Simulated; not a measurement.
# ZnRe (P-6m2): test of the smearing width from a Python script

How much does the smearing width move the energy of ZnRe (P-6m2)? A script is to give a test of the smearing width; the system is ZnRe (P-6m2).

Program: an electronic-structure code through its Python package. Level of theory: DFT PBE, plane waves, PAW. These are calculated values, not measurements.

## (1) The structure

Symmetry: P-6m2, No. 187, hexagonal system. The conventional cell has a = 2.748 Å, b = 2.748 Å, c = 4.494 Å, α = 90.00°, β = 90.00°, γ = 120.00°. Zn (site symmetry -6m2) is surrounded by 6 Zn at 2.75 Å and 6 Re at 2.75 Å. Around Re (site symmetry -6m2) lie 6 Re at 2.75 Å and 6 Zn at 2.75 Å.

No structure file is read: the coordinates are typed or built in the script.

## (2) Script

smear_znre.py reads:

```python
'''Smearing width test for ZnRe.'''

import warnings

import dft as az
from pymatgen.core import Lattice, Structure
from pymatgen.io.ase import AseAtomsAdaptor


def main() -> None:
    warnings.simplefilter('ignore', az.DeckWarning)

    pmg_structure = Structure(
        Lattice([[2.748218, 0.0, 0.0], [-1.374109, 2.380027, 0.0], [0.0, 0.0, 4.494066]]),
        ['Zn', 'Re'],
        [
            [0.0, 0.0, 0.0],
            [1 / 3, 2 / 3, 0.5],
        ],
    )
    cell = az.Crystal.from_ase(AseAtomsAdaptor.get_atoms(pmg_structure))

    calc = (
        cell.calculation()
        .functional(az.Functional.PBE)
        .kpoints(14, 14, 8)  # sampling of the Brillouin zone
        .forces()  # minus the gradient of the free energy
        .stress()
    )

    rows = []
    for value in [0.3, 0.2, 0.1, 0.05]:
        summary = calc.occupations('methfessel_paxton', width=value).run().report
        rows.append((value, summary['free_energy_ev'] / len(summary['lattice']['sites']), summary['n_iterations'], sum(summary['stress_gpa'][i][i] for i in range(3)) / 3, max(abs(f) for row in summary['forces_ev_ang'] for f in row), summary['n_kpoints']))

    print('  width (eV)   F/atom (eV)    iterations       P (GPa)  max component (eV/A)      k-points')
    for row in rows:
        print(f'{str(row[0]):>12s}  {row[1]:12.5f}  {row[2]:12d}  {row[3]:12.3f}  {row[4]:20.4f}  {row[5]:12d}')

    # differences from the last row
    for row in rows[:-1]:
        shift = 1000 * (row[1] - rows[-1][1])
        print(f'{row[0]}: {shift:+.2f} meV/atom' + ('  (within 5 meV)' if abs(shift) < 5 else ''))


if __name__ == '__main__':
    main()
```

## (3) The calls as engine input

The engine receives this input (first run):

```yaml
crystal:
  lattice:
    - [2.748218, 0.0, 0.0]
    - [-1.374109, 2.380027, 0.0]
    - [0.0, 0.0, 4.494066]
  atoms:
    - { symbol: Zn, position: [0.0, 0.0, 0.0] }
    - { symbol: Re, position: [0.3333333333333333, 0.6666666666666666, 0.5] }
kpoints:
  mp_grid:
    grid: [14, 14, 8]
hamiltonian:
  xc: pbe
scf:
  occupations:
    method: methfessel_paxton
    width: 0.3
output:
  forces: true
  stress: true
```

## (4) Running it

Started as:

```console
$ python smear_znre.py
```

Output:

```text
  width (eV)   F/atom (eV)    iterations       P (GPa)  max component (eV/A)      k-points
         0.3   -7093.31288             7        -1.543                0.0000           120
         0.2   -7093.31288             7        -1.518                0.0000           120
         0.1   -7093.31266             7        -1.485                0.0000           120
        0.05   -7093.31255             7        -1.466                0.0000           120
0.3: -0.33 meV/atom  (within 5 meV)
0.2: -0.33 meV/atom  (within 5 meV)
0.1: -0.11 meV/atom  (within 5 meV)
```

It took 27 s on 1 thread of Arm Neoverse V1, shared host; peak memory 0.49 GiB.

## (5) What changed from run to run

The engine's inputs for the other runs:

Run 2, against run 1:

```diff
@@ -17 +17 @@
-    width: 0.3
+    width: 0.2
```

Run 3, against run 1:

```diff
@@ -17 +17 @@
-    width: 0.3
+    width: 0.1
```

Run 4, against run 1:

```diff
@@ -17 +17 @@
-    width: 0.3
+    width: 0.05
```

## (6) What each run gave

The 4 runs, in the order started:

```csv
run,width (eV),energy from run 4 (meV/atom),the same at zero width (meV/atom),pressure (GPa),SCF cycles,CPU time (s)
1,0.3,-0.33,-0.46,-1.54,7,6
2,0.2,-0.33,-0.30,-1.52,7,6.5
3,0.1,-0.11,-0.07,-1.48,7,6.5
4,0.05,0.00,0.00,-1.47,7,6.2
```

Energies are free energies F = E - TS of the smeared occupations. 

## (7) What came out

| quantity | value |
| --- | --- |
| runs compared | 4 |
| last run but one, from the last | -0.11 meV/atom |
| within 5 meV/atom of the last run from | 0.3 |

Going from 0.05 to 0.3 eV changes F by -0.3 meV an atom. This scheme is built to cancel the term in the square of the width, so the shifts stay small and are partly the mesh's error. The pressure moves from -1.47 to -1.54 GPa. Notes:
- Forces vanish by symmetry here and test nothing.
- The narrowest width needs the finest mesh, so the last row is no converged reference.
- Pressure is positive in compression.
- Spin-orbit coupling, which matters for elements this heavy, is left out.
- This cell is a computed structure, which may not be the phase found in nature.
